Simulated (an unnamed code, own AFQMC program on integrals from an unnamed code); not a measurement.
# The boron atom (doublet): AFQMC on the coupled-cluster ladder, cc-pVQZ

How near does AFQMC come to the top of the ladder for the boron atom (doublet)?

The runs use the unnamed code, Gaussian basis, and an in-house AFQMC program on its integrals; all values are calculated; cc-pVQZ, frozen cores.

To be run: Full CI; PBE (unrestricted); r2SCAN (unrestricted); PBE0 (unrestricted); B3LYP (unrestricted); CCSD(T) on UHF; wB97M-V (unrestricted); B2PLYP (unrestricted); Full CI; Full CI (quartet); Phaseless AFQMC, CISD trial on UHF; Phaseless AFQMC, single-determinant trial on UHF; Free-projection AFQMC, CISD trial on UHF.

## Step 1: The atom

A free atom, in its lowest state of this spin that the program finds.

1 atom, charge 0, spin multiplicity 2.

## Step 2: Full CI

in.yaml

```yaml
crystal:
  periodic: [false, false, false]
  atoms:
    - {symbol: B, position_ang: [0.000000, 0.000000, 0.000000]}
basis:
  gaussian: {orbitals: cc-pVQZ}
magnetization: {spin_polarized: false, initial_magnetization: 1}
correlation: {method: fci, electrons: outside_noble_gas}
```

Run with:

```
$ dft run in.yaml --threads 1 --pin off --events-out ev --progress --plain --max-ram 16896MiB --backend cuda --devices 0, --max-vram 18GiB
```

Log:

```text
Functional definition: HF
  name "HF"
  cite "Fock, Z. Phys. 61, 126 (1930) doi:10.1007/BF01340294"
  parent pbe
  exchange = exact_x
  correlation = 0
552 factors; integrals over basis functions are off by at most 3.2e-8 eV
mean field evaluation 1: about -666.9748 eV, gradient 3.9e0 eV
mean field evaluation 2: about -666.9748 eV, gradient 3.9e0 eV
mean field evaluation 4: about -667.4590 eV, gradient 9.5e-1 eV
mean field evaluation 8: about -667.4671 eV, gradient 5.9e-4 eV
mean field evaluation 16: about -667.4671 eV, gradient 4.1e-4 eV
mean field evaluation 32: about -667.4671 eV, gradient 4.6e-6 eV
mean field -667.46712694 eV, -24.5289644894 hartree, gradient 4.6e-6 eV, S^2 0.750000; 3 other end points of the search recorded, 0 dependent functions left out
1 core orbitals not correlated: weight in the atoms' cores, before any rotation towards them, 1.000 or more for the frozen orbitals, at most 0.000 for the correlated occupied ones
reference -667.46712694 eV, -24.5289644894 hartree; 2, 1 occupied and 52, 53 virtual orbitals, 552 factors
state -669.43316268 eV, -24.6012149705 hartree
Total energy: -669.43316268 eV, -24.6012149705 hartree
```

Wall time 9 s (1 × NVIDIA H100 80GB HBM3 with 1 thread of AMD EPYC 7R13 (Zen 3), shared host).

From the report: 9,796 determinants, symmetry B3u.

## Step 3: PBE (unrestricted)

in.yaml

```yaml
crystal:
  periodic: [false, false, false]
  atoms:
    - {symbol: B, position_ang: [0.000000, 0.000000, 0.000000]}
basis:
  gaussian: {orbitals: cc-pVQZ}
magnetization: {spin_polarized: true, initial_magnetization: 1}
hamiltonian: {xc: {name: PBE}}
output: {orbitals: {seedname: orbitals}}
```

Run with:

```
$ dft run in.yaml --threads 1 --pin off --events-out ev --progress --plain --max-ram 5632MiB --backend cpu
```

Log:

```text
Functional definition: PBE
  name "PBE"
  cite "Perdew, Burke & Ernzerhof, Phys. Rev. Lett. 77, 3865 (1996) doi:10.1103/PhysRevLett.77.3865"
  parent pbe
  parameter kappa = 0.804
  parameter beta = 0.06672455060314922
  exchange = pbe_x(kappa = kappa, mu = beta*pi^2/3)
  correlation = pbe_c(beta = beta)
166 factors; their error is unknown
mean field evaluation 1: about -669.5862 eV, gradient 3.6e0 eV
mean field evaluation 2: about -669.6791 eV, gradient 1.7e0 eV
mean field evaluation 4: about -669.7042 eV, gradient 2.3e-2 eV
mean field evaluation 8: about -669.7011 eV, gradient 1.4e-4 eV
mean field evaluation 16: about -669.7011 eV, gradient 9.3e-4 eV
mean field evaluation 32: about -669.5731 eV, gradient 3.9e0 eV
mean field evaluation 64: about -669.7011 eV, gradient 9.1e-6 eV
mean field -669.70106096 eV, -24.6110600507 hartree, gradient 6.1e-6 eV, S^2 0.753308; 10 other end points of the search recorded, 0 dependent functions left out
reference -669.70108943 eV, -24.6110610968 hartree; 3, 2 occupied and 52, 53 virtual orbitals, 166 factors
Total energy: -669.70108943 eV, -24.6110610968 hartree
```

It took 0.89 s on 1 thread of AMD EPYC 7R13 (Zen 3), shared host.

From the report: ⟨S²⟩ of the determinant 0.753 (pure doublet: 0.75).

## Step 4: r2SCAN (unrestricted)

Edit in.yaml of step 3 so:

```diff
@@ -7,3 +7,2 @@
 magnetization: {spin_polarized: true, initial_magnetization: 1}
-hamiltonian: {xc: {name: PBE}}
-output: {orbitals: {seedname: orbitals}}
+hamiltonian: {xc: {name: r2SCAN}}
```

Launched as before.

Log:

```text
Functional definition: r2SCAN
  name "r2SCAN"
  cite "Furness, Kaplan, Ning, Perdew & Sun, J. Phys. Chem. Lett. 11, 8208 (2020) doi:10.1021/acs.jpclett.0c02405"
  cite "Furness, Kaplan, Ning, Perdew & Sun, J. Phys. Chem. Lett. 11, 9248 (2020) doi:10.1021/acs.jpclett.0c03077"
  parent r2scan
  parameter k0 = 0.174
  parameter k1 = 0.065
  parameter a1 = 4.9479
  exchange = r2scan_x(k0 = k0, k1 = k1, a1 = a1)
  correlation = r2scan_c
166 factors; their error is unknown
mean field evaluation 1: about -670.3198 eV, gradient 4.0e0 eV
mean field evaluation 2: about -670.4229 eV, gradient 9.3e-1 eV
mean field evaluation 4: about -670.4306 eV, gradient 2.1e-2 eV
mean field evaluation 8: about -670.4277 eV, gradient 1.6e-3 eV
mean field evaluation 16: about -670.4277 eV, gradient 4.8e-2 eV
mean field evaluation 32: about -670.1698 eV, gradient 5.6e0 eV
mean field -670.42773351 eV, -24.6377647742 hartree, gradient 2.3e-5 eV, S^2 0.757803; 6 other end points of the search recorded, 0 dependent functions left out
reference -670.42774519 eV, -24.6377652036 hartree; 3, 2 occupied and 52, 53 virtual orbitals, 166 factors
Total energy: -670.42774519 eV, -24.6377652036 hartree
```

Run time: 1 s. Hardware: 1 thread of AMD EPYC 7R13 (Zen 3), shared host.

From the report: ⟨S²⟩ of the determinant 0.758 (pure doublet: 0.75).

## Step 5: PBE0 (unrestricted)

Edit in.yaml of step 4 so:

```diff
@@ -7,2 +7,3 @@
 magnetization: {spin_polarized: true, initial_magnetization: 1}
-hamiltonian: {xc: {name: r2SCAN}}
+hamiltonian: {xc: {name: PBE0}}
+output: {orbitals: {seedname: orbitals}}
```

Same command.

Log:

```text
Functional definition: PBE0
  name "PBE0"
  cite "Adamo & Barone, J. Chem. Phys. 110, 6158 (1999) doi:10.1063/1.478522"
  cite "Perdew, Burke & Ernzerhof, Phys. Rev. Lett. 77, 3865 (1996) doi:10.1103/PhysRevLett.77.3865"
  parent pbe
  parameter a = 0.25
  parameter kappa = 0.804
  parameter beta = 0.06672455060314922
  exchange = (1 - a)*pbe_x(kappa = kappa, mu = beta*pi^2/3) + a*exact_x
  correlation = pbe_c(beta = beta)
171 factors; their error is unknown
mean field evaluation 1: about -669.8467 eV, gradient 3.0e0 eV
mean field evaluation 2: about -669.9189 eV, gradient 6.7e-1 eV
mean field evaluation 4: about -669.9234 eV, gradient 1.2e-2 eV
mean field evaluation 8: about -669.9205 eV, gradient 4.9e-4 eV
mean field -669.92050206 eV, -24.6191243624 hartree, gradient 2.5e-5 eV, S^2 0.754302; 0 other end points of the search recorded, 0 dependent functions left out
reference -669.92052435 eV, -24.6191251814 hartree; 3, 2 occupied and 52, 53 virtual orbitals, 171 factors
Total energy: -669.92052435 eV, -24.6191251814 hartree
```

Wall time 0.25 s (1 thread of AMD EPYC 7R13 (Zen 3), shared host).

From the report: ⟨S²⟩ of the determinant 0.754 (pure doublet: 0.75).

## Step 6: B3LYP (unrestricted)

Edit in.yaml of step 5 so:

```diff
@@ -7,3 +7,2 @@
 magnetization: {spin_polarized: true, initial_magnetization: 1}
-hamiltonian: {xc: {name: PBE0}}
-output: {orbitals: {seedname: orbitals}}
+hamiltonian: {xc: {name: B3LYP}}
```

Same command.

Log:

```text
Functional definition: B3LYP
  name "B3LYP"
  cite "Stephens, Devlin, Chabalowski & Frisch, J. Phys. Chem. 98, 11623 (1994) doi:10.1021/j100096a001"
  cite "Becke, Phys. Rev. A 38, 3098 (1988) doi:10.1103/PhysRevA.38.3098"
  cite "Lee, Yang & Parr, Phys. Rev. B 37, 785 (1988) doi:10.1103/PhysRevB.37.785"
  cite "Vosko, Wilk & Nusair, Can. J. Phys. 58, 1200 (1980) doi:10.1139/p80-159"
  parameter a0 = 0.2
  parameter ax = 0.72
  parameter ac = 0.81
  exchange = (1 - a0 - ax)*slater_x + ax*b88_x + a0*exact_x
  correlation = (1 - ac)*vwn_rpa_c + ac*lyp_c
166 factors; their error is unknown
mean field evaluation 1: about -671.0875 eV, gradient 3.1e0 eV
mean field evaluation 2: about -671.1597 eV, gradient 8.5e-1 eV
mean field evaluation 4: about -671.1658 eV, gradient 1.3e-2 eV
mean field evaluation 8: about -671.1630 eV, gradient 1.8e-4 eV
mean field -671.16300940 eV, -24.6647856648 hartree, gradient 1.8e-5 eV, S^2 0.753534; 0 other end points of the search recorded, 0 dependent functions left out
reference -671.16316405 eV, -24.6647913482 hartree; 3, 2 occupied and 52, 53 virtual orbitals, 166 factors
Total energy: -671.16316405 eV, -24.6647913482 hartree
```

Wall time 0.25 s (1 thread of AMD EPYC 7R13 (Zen 3), shared host).

From the report: ⟨S²⟩ of the determinant 0.754 (pure doublet: 0.75).

## Step 7: CCSD(T) on UHF

Edit in.yaml of step 6 so:

```diff
@@ -7,2 +7,2 @@
 magnetization: {spin_polarized: true, initial_magnetization: 1}
-hamiltonian: {xc: {name: B3LYP}}
+correlation: {method: ccsd_t, electrons: outside_noble_gas, hamiltonian_folder: ham}
```

Run with:

```
$ dft run in.yaml --threads 1 --pin off --events-out ev --progress --plain --max-ram 16896MiB --backend cuda --devices 0, --max-vram 18GiB
```

Log, cut to the lines that bear on the results:

```text
Functional definition: HF
  name "HF"
  cite "Fock, Z. Phys. 61, 126 (1930) doi:10.1007/BF01340294"
  parent pbe
[...]
335 factors; integrals over basis functions are off by at most 1.7e-4 eV
[...]
mean field -667.57604427 eV, -24.5329671277 hartree, gradient 3.1e-6 eV, S^2 0.761149; 6 other end points of the search recorded, 0 dependent functions left out
1 core orbitals not correlated: weight in the atoms' cores, before any rotation towards them, 1.000 or more for the frozen orbitals, at most 0.000 for the correlated occupied ones
reference -667.57604427 eV, -24.5329671277 hartree; 2, 1 occupied and 52, 53 virtual orbitals, 335 factors
second order -1.27944390 eV of doubles, -0.00000000 eV of singles
cycle   1  -1.56827743 eV  change   -2.9e-1 eV  update   5.9e-2
[...]
cycle   9  -1.80727923 eV  change   -3.2e-6 eV  update   9.1e-7
perturbative correction -0.03951704 eV, -0.0014522245 hartree
Total energy: -669.42284054 eV, -24.6008356388 hartree
```

It took 2.8 s on 1 × NVIDIA H100 80GB HBM3 with 1 thread of AMD EPYC 7R13 (Zen 3), shared host.

From the report: ⟨S²⟩ of the determinant 0.761 (pure doublet: 0.75); correlation -1.8468 eV; T1 0.015; largest double amplitude 0.11.

This run also writes the integrals to the folder ham.

## Step 8: wB97M-V (unrestricted)

in.yaml

```yaml
crystal:
  periodic: [false, false, false]
  atoms:
    - {symbol: B, position_ang: [0.000000, 0.000000, 0.000000]}
basis:
  gaussian: {orbitals: cc-pVQZ}
magnetization: {spin_polarized: true, initial_magnetization: 1}
hamiltonian: {xc: {name: wB97M-V}}
output: {orbitals: {seedname: orbitals}}
```

Run with:

```
$ dft run in.yaml --threads 1 --pin off --events-out ev --progress --plain --max-ram 5632MiB --backend cpu
```

Log, cut to the lines that bear on the results:

```text
Functional definition: wB97M-V
  name "wB97M-V"
  cite "Mardirossian & Head-Gordon, J. Chem. Phys. 144, 214110 (2016) doi:10.1063/1.4952647"
  cite "Becke, J. Chem. Phys. 107, 8554 (1997) doi:10.1063/1.475007"
  cite "Vydrov & Van Voorhis, J. Chem. Phys. 133, 244103 (2010) doi:10.1063/1.3521275"
  # Of w^i u^j: cxij and so on, Table III.
[...]
  gx(w, u) = 1 - cx + cx01*u + cx10*w
  gss(w, u) = css00 + css04*u^4 + css10*w + css20*w^2 + css43*w^4*u^3
  gos(w, u) = cos00 + cos10*w + (cos20 + cos21*u)*w^2 + (cos60 + cos61*u)*w^6
[...]
      + integral(e_c_pw_mod_opposite_spin*gos(b97_w_opposite, b97_u_opposite)) + vv10(b, c)
166 factors; their error is unknown
62 factors; integrals over basis functions are off by at most 4.0e-5 eV
[...]
mean field -670.78242713 eV, -24.6507995242 hartree, gradient 4.3e-5 eV, S^2 0.750988; 0 other end points of the search recorded, 0 dependent functions left out
reference -670.78245559 eV, -24.6508005702 hartree; 3, 2 occupied and 52, 53 virtual orbitals, 166 factors
Total energy: -670.78245559 eV, -24.6508005702 hartree
```

Run time: 0.55 s. Hardware: 1 thread of AMD EPYC 7R13 (Zen 3), shared host.

From the report: ⟨S²⟩ of the determinant 0.751 (pure doublet: 0.75).

## Step 9: B2PLYP (unrestricted)

in.yaml

```yaml
crystal:
  periodic: [false, false, false]
  atoms:
    - {symbol: B, position_ang: [0.000000, 0.000000, 0.000000]}
basis:
  gaussian: {orbitals: cc-pVQZ}
magnetization: {spin_polarized: true, initial_magnetization: 1}
hamiltonian: {xc: {name: B2PLYP}}
correlation: {electrons: outside_noble_gas}
```

Launched as before.

Log, cut to the lines that bear on the results:

```text
Functional definition: B2PLYP
  name "B2PLYP"
  cite "Grimme, J. Chem. Phys. 124, 034108 (2006) doi:10.1063/1.2148954"
  cite "Becke, Phys. Rev. A 38, 3098 (1988) doi:10.1103/PhysRevA.38.3098"
  cite "Lee, Yang & Parr, Phys. Rev. B 37, 785 (1988) doi:10.1103/PhysRevB.37.785"
[...]
335 factors; integrals over basis functions are off by at most 1.7e-4 eV
[...]
mean field -669.96430194 eV, -24.6207339782 hartree, gradient 1.4e-6 eV, S^2 0.755825; 0 other end points of the search recorded, 0 dependent functions left out
1 core orbitals not correlated: weight in the atoms' cores, before any rotation towards them, 1.000 or more for the frozen orbitals, at most 0.000 for the correlated occupied ones
reference -669.96440043 eV, -24.6207375977 hartree; 2, 1 occupied and 52, 53 virtual orbitals, 335 factors
second order -1.65895858 eV of doubles, -0.00000000 eV of singles
Total energy: -670.41231925 eV, -24.6371983106 hartree
```

It took 0.37 s on 1 thread of AMD EPYC 7R13 (Zen 3), shared host.

From the report: ⟨S²⟩ of the determinant 0.756 (pure doublet: 0.75).

## Step 10: Full CI

in.yaml

```yaml
hamiltonian:
  integrals:
    folder: ../ham
correlation: {method: fci}
```

Run with:

```
$ dft run in.yaml --threads 1 --pin off --events-out ev --progress --plain --max-ram 16896MiB --backend cuda --devices 0, --max-vram 18GiB
```

Log:

```text
Functional definition: HF
  name "HF"
  cite "Fock, Z. Phys. 61, 126 (1930) doi:10.1007/BF01340294"
  parent pbe
  exchange = exact_x
  correlation = 0
reference -667.57604427 eV, -24.5329671277 hartree; 2, 1 occupied and 52, 53 virtual orbitals, 335 factors
state -669.43406695 eV, -24.6012482015 hartree
Total energy: -669.43406695 eV, -24.6012482015 hartree
```

It took 9 s on 1 × NVIDIA H100 80GB HBM3 with 1 thread of AMD EPYC 7R13 (Zen 3), shared host.

From the report: 9,796 determinants.

(Continued in part 2 of 2.)
